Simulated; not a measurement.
# B: one candidate of a structure search, part 3 of 3

The task: take a trial cell of B to zero force and stress.

DFT PBE, scalar-relativistic, plane waves, PAW. The steps go on from the part before.

## 5. Changed: pseudopotentials.kind paw, pseudopotentials.source jth, n_extra_bands 2, ecutwfc left out

input.yaml

```yaml
crystal:
  lattice:
    - [2.4087979356, -3.0495269083, 0.0]
    - [2.4087979356, 3.0495269083, 0.0]
    - [0.0, 0.0, 4.7715403588]
  atoms:
    - { symbol: B, position: [0.6729900708, 0.9315997991, 0.435355678] }
    - { symbol: B, position: [0.9315997991, 0.6729900708, 0.935355678] }
    - { symbol: B, position: [0.3270099292, 0.0684002009, 0.935355678] }
    - { symbol: B, position: [0.6729900708, 0.9315997991, 0.064644322] }
    - { symbol: B, position: [0.3270099292, 0.0684002009, 0.564644322] }
    - { symbol: B, position: [0.0684002009, 0.3270099292, 0.435355678] }
    - { symbol: B, position: [0.9315997991, 0.6729900708, 0.564644322] }
    - { symbol: B, position: [0.0684002009, 0.3270099292, 0.064644322] }
kpoints:
  mp_grid: { grid: [10, 10, 8] }
hamiltonian:
  xc: pbe
  pseudopotentials: { kind: paw, source: jth }
scf:
  occupations: { method: gaussian, width: 0.1 }
  n_extra_bands: 2
output:
  forces: true
  eigenvalues: true
  stress: true
```

On the command line:

```bash
> dft run input.yaml --threads 1 --pin off --max-ram 2560MiB --backend cpu --events-out ev --progress --plain --runs-dir out
```

What it wrote (excerpt; [...] marks lines left out):

```text
Warning: <dir> the checks of this B dataset prove no rule for summing its radial tables, as where they were carried onto another mesh than they were made on, and Gregory's rule is taken, under which a leading mesh point left out moves its sums only by what lay on the interval it spanned. [...]
Warning: RAYON_NUM_THREADS=1 ignored (pool sized by the plan → 1); use --threads N
scf.n_extra_bands = 2 over 12 filled bands (N_el = 24.0): the run solves 14 bands
[...]
Pseudopotentials: kind: paw
Pseudopotential: B, paw, valence charge 3, recommended cutoff 630 eV (normal), B.paw
Functional definition: PBE
[...]
  atom   5  B     -0.01016047    -0.00267227     0.00871913
  atom   6  B     -0.01016047     0.00267227    -0.00871913
  atom   7  B      0.01016047    -0.00267227     0.00871913
  atom   8  B     -0.01016047     0.00267227     0.00871913
[...]
--- Stress (GPa, compression-positive) ---
       -0.065315       0.000000       0.000000
        0.000000       0.186597       0.000000
        0.000000       0.000000       0.041958
  P = ⅓ Tr σ = 0.0544 GPa (0.544 kbar)
--- Band table (eV; the first three rows and the last of 155) ---
  k-point 0: bands = ["-6.9466", "-2.2323", "-1.7130", "0.4648", "0.7081", "1.4550", "2.6844", "4.2530", "4.4908", "4.5302", "4.5385", "5.2511", "5.5343", "6.1528"]
[...]
```

It took 19 s on 1 thread of Arm Neoverse V1, shared host; peak memory 0.47 GiB.

| run | ending | energy change | pressure (GPa) | gap (eV) | force (eV/Å) | cycles | time |
| --- | --- | --- | --- | --- | --- | --- | --- |
| step 4 | converged | - | 0.0 | 0.00 | 0.00 | - | 1.9 min |
| variant | converged | not comparable | 0.1 | 0.00 | 0.01 | 7 | 19 s |

After a change of potentials the difference of the totals has no physical meaning; pressure, gap, moments and forces, where computed, barely move.

## 6. Results

What follows sums up all 3 parts. Changes of volume or cell count from the first structure of part 1.

| quantity | value |
| --- | --- |
| symmetry at the end (tolerance 0.05 Å) | space group Cmcm (No. 63) |
| conventional cell | a = 4.818 Å, b = 6.099 Å, c = 4.772 Å, α = 90.00°, β = 90.00°, γ = 90.00° |
| volume | 8.76 Å³/atom |
| energy over the standard state | +0.86 eV/atom |
| gap on the mesh | none (metal) |

In words: The space group Cmcm (No. 63) is kept, and the volume per atom grows by 3.4 % from the first guess. It lies above the element's standard state, so it is metastable at best. No finished test with a distortion of lower symmetry is shown, so the end may be a saddle point.
